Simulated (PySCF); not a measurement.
# r2SCAN/STO-6G run of SnO (tin(ii) oxide)

What is the vertical singlet–triplet gap of SnO (tin(ii) oxide) at r2SCAN/STO-6G? The job is set up through a Python script.

The calculation is run with PySCF 2.14.0.

15 further runs of the same task are left out: 6 that didn't finish, 9 set aside as unsound or not needed.

## 1. The structure to begin with

SnO: 2 atoms, total charge 0, spin state singlet. SMILES: `[O]=[Sn]`. Geometry: relaxed at PBE0-D4/def2-TZVP.

Bond lengths: O1–Sn2 1.818 Å.

## 2. The energy at r2SCAN/STO-6G

input.py reads:

```python
from pyscf import gto, dft

molecule = gto.Mole()
molecule.atom = [
    ('O', (-0.000000, 0.000000, -0.007080)),
    ('Sn', (0.000000, -0.000000, 1.810660)),
]
molecule.max_memory = 1860
molecule.spin = 0
molecule.basis = 'sto-6g'
molecule.verbose = 4
molecule.build()

mf = dft.RKS(molecule, xc='r2scan')
mf.conv_tol = 1e-10
mf.grids.level = 5
mf.kernel()
if not mf.converged:
    mf = mf.newton().run(mf.mo_coeff, mf.mo_occ)

energy = mf.e_tot
print(f'total energy: {energy:.8f} hartree')
```

Launch:

```
$ OMP_NUM_THREADS=1 python input.py
```

The program printed:

```text
PySCF version 2.14.0

[INPUT] num. atoms = 2
[INPUT] num. electrons = 58
[INPUT] charge = 0
[INPUT] spin (= nelec alpha-beta = 2S) = 0
[INPUT] symmetry False subgroup None
[INPUT] Mole.unit = angstrom
[INPUT] Symbol           X                Y                Z      unit          X                Y                Z       unit  Magmom
[INPUT]  1 O      0.000000000000   0.000000000000  -0.007080000000 AA    0.000000000000   0.000000000000  -0.013379260962 Bohr   0.0
[INPUT]  2 Sn     0.000000000000   0.000000000000   1.810660000000 AA    0.000000000000   0.000000000000   3.421651504705 Bohr   0.0

nuclear repulsion = 116.447283092191
number of shells = 14
number of NR pGTOs = 192
number of NR cGTOs = 32
basis = sto-6g
ecp = {}

******** <class 'pyscf.dft.rks.RKS'> ********
method = RKS
initial guess = minao
damping factor = 0
level_shift factor = 0
DIIS = <class 'pyscf.scf.diis.CDIIS'>
diis_start_cycle = 1
diis_space = 8
diis_damp = 0
SCF conv_tol = 1e-10
SCF conv_tol_grad = None
SCF max_cycles = 50
direct_scf = True
direct_scf_tol = 1e-13
XC library pyscf.dft.libxc version 7.0.0
    S. Lehtola, C. Steigemann, M. J.T. Oliveira, and M. A.L. Marques.,  SoftwareX 7, 1–5 (2018)
XC functionals = r2scan
    J. W. Furness, A. D. Kaplan, J. Ning, J. P. Perdew, and J. Sun.,  J. Phys. Chem. Lett. 11, 8208-8215 (2020)
    J. W. Furness, A. D. Kaplan, J. Ning, J. P. Perdew, and J. Sun.,  J. Phys. Chem. Lett. 11, 9248-9248 (2020)
    J. W. Furness, A. D. Kaplan, J. Ning, J. P. Perdew, and J. Sun.,  J. Phys. Chem. Lett. 11, 8208-8215 (2020)
    J. W. Furness, A. D. Kaplan, J. Ning, J. P. Perdew, and J. Sun.,  J. Phys. Chem. Lett. 11, 9248-9248 (2020)
radial grids:
    Treutler-Ahlrichs [JCP 102, 346 (1995); DOI:10.1063/1.469408] (M4) radial grids

becke partition: Becke, JCP 88, 2547 (1988); DOI:10.1063/1.454033
pruning grids: <function nwchem_prune>
grids dens level: 5
symmetrized grids: False
atomic radii adjust function: <function treutler_atomic_radii_adjust>
small_rho_cutoff = 0
Set gradient conv threshold to 1e-05
Initial guess from minao.
tot grids = 89984
init E= -6057.60768903432
  HOMO = -0.565696955810686  LUMO = -0.40083428539584  gap/eV = 4.48614
cycle= 1 E= -6071.32069936626  delta_E= -13.7  |g|= 0.644  |ddm|=  2.1
  HOMO = 0.0988666812222956  LUMO = 0.310711785384699  gap/eV = 5.76460
cycle= 2 E= -6067.50817134194  delta_E= 3.81  |g|= 2.44  |ddm|= 4.36
  HOMO = -0.0972519056564131  LUMO = 0.0480214900350118  gap/eV = 3.95309
cycle= 3 E= -6071.42549341884  delta_E= -3.92  |g|= 0.458  |ddm|=  4.2
  HOMO = -0.106148119689606  LUMO = 0.0409324934514355  gap/eV = 4.00227
cycle= 4 E= -6071.41651088561  delta_E= 0.00898  |g|= 0.476  |ddm|= 0.0553
  HOMO = -0.108835487015512  LUMO = 0.0393509371112161  gap/eV = 4.03236
cycle= 5 E= -6071.43252531165  delta_E= -0.016  |g|= 0.437  |ddm|= 0.0683
  HOMO = -0.105951399673512  LUMO = 0.0358067322149507  gap/eV = 3.85744
cycle= 6 E= -6071.46232914773  delta_E= -0.0298  |g|= 0.349  |ddm|= 0.14
  HOMO = -0.105454422658533  LUMO = 0.037492817005872  gap/eV = 3.88979
cycle= 7 E= -6071.48964948692  delta_E= -0.0273  |g|= 0.225  |ddm|= 0.175
  HOMO = -0.0982789982273179  LUMO = 0.0414285667079511  gap/eV = 3.80164
cycle= 8 E= -6071.50735713229  delta_E= -0.0177  |g|= 0.0138  |ddm|= 0.25
  HOMO = -0.0978587229924813  LUMO = 0.0418257364659694  gap/eV = 3.80101
cycle= 9 E= -6071.50741871138  delta_E= -6.16e-05  |g|= 0.000725  |ddm|= 0.0163
  HOMO = -0.0978852519398065  LUMO = 0.04181079713868  gap/eV = 3.80132
cycle= 10 E= -6071.50741888105  delta_E= -1.7e-07  |g|= 4.9e-05  |ddm|= 0.000866
  HOMO = -0.0978835485226728  LUMO = 0.0418114997694557  gap/eV = 3.80130
cycle= 11 E= -6071.50741888182  delta_E= -7.67e-10  |g|= 3.5e-07  |ddm|= 5.46e-05
  HOMO = -0.0978835332917106  LUMO = 0.0418115194708766  gap/eV = 3.80130
cycle= 12 E= -6071.50741888183  delta_E= -9.09e-12  |g|= 3.99e-08  |ddm|= 4.34e-07
  HOMO = -0.0978835404866317  LUMO = 0.041811515058431  gap/eV = 3.80130
Extra cycle  E= -6071.50741888182  delta_E= 8.19e-12  |g|= 2.58e-07  |ddm|= 3.29e-07
converged SCF energy = -6071.50741888182
total energy: -6071.50741888 hartree
```

It took 6 s on 1 thread of Arm Neoverse V1, shared host; peak memory 0.23 GiB.

## 3. The triplet, same level

geometry.xyz reads:

```xyz
2

O      0.000000     0.000000    -0.007080
Sn     0.000000     0.000000     1.810660
```

run.py reads:

```python
from pyscf import gto, dft

system = gto.M(
    atom='geometry.xyz',
    spin=2,
    verbose=3,
    max_memory=1860,
    basis='sto-6g',
)

ks = dft.UKS(system)
ks.xc = 'r2scan'
ks.conv_tol = 1e-10
ks.grids.level = 5
ks.kernel()
if not ks.converged:
    ks = ks.newton().run(ks.mo_coeff, ks.mo_occ)

energy = ks.e_tot
print(f'total energy: {energy:.8f} hartree')
```

Launch:

```
$ OMP_NUM_THREADS=1 python run.py
```

The program printed:

```text
WARN: HOMO -0.400834285395825 >= LUMO -0.565696955810683

WARN: HOMO 0.306495654802497 >= LUMO 0.126365783097383

WARN: HOMO 0.0196118116252369 >= LUMO -0.055407508481492

WARN: HOMO 0.0118097511458491 >= LUMO -0.0711732224167801

WARN: HOMO 0.0145603798714026 >= LUMO -0.0699668319176066

WARN: HOMO 0.0145301663657444 >= LUMO -0.0689471205151575

WARN: HOMO 0.0158889289110898 >= LUMO -0.067500850131465

WARN: HOMO 0.0169879699276563 >= LUMO -0.0669385661828692

WARN: HOMO 0.0170614442391608 >= LUMO -0.0672901749487889

WARN: HOMO 0.0170375631201209 >= LUMO -0.0677439899865741

WARN: HOMO 0.0169239008673102 >= LUMO -0.0678151611811057

WARN: HOMO 0.0169413247400904 >= LUMO -0.0678738107745491

WARN: HOMO 0.0169359778760201 >= LUMO -0.0678855829509117

WARN: HOMO 0.0169365055295118 >= LUMO -0.0678857757930397

WARN: HOMO 0.016936541439884 >= LUMO -0.067885599610732

WARN: HOMO 0.0169365382870768 >= LUMO -0.0678855993068088

WARN: HOMO 0.0169365603390947 >= LUMO -0.0678855563016855

converged SCF energy = -6071.39310328159  <S^2> = 2.0053275  2S+1 = 3.0035496
total energy: -6071.39310328 hartree
```

Wall time 12 s (1 thread of Arm Neoverse V1, shared host); peak memory 0.24 GiB.

## 4. What came out

Level: r2SCAN/STO-6G.

| quantity | value |
| --- | --- |
| singlet: total energy | -6071.50742 Eh |
| singlet: dipole moment | 0.89 D |
| singlet: HOMO energy | -2.66 eV |
| singlet: LUMO energy | 1.14 eV |
| singlet: HOMO–LUMO gap | 3.80 eV |
| triplet: total energy | -6071.39310 Eh |
| triplet: dipole moment | 1.83 D |
| triplet: HOMO energy (highest over α and β) | 0.46 eV |
| triplet: ⟨S²⟩ | 2.005 |
| vertical energy of the triplet above the singlet | 3.111 eV |

**Reading.** At this shape the triplet lies 3.11 eV (72 kcal/mol) above the singlet. In a minimal basis such a difference can be off by several eV, whatever the method. Relativity is left out (singlet) although the molecule holds a heavy atom. Relativity is left out (triplet) although the molecule holds a heavy atom.
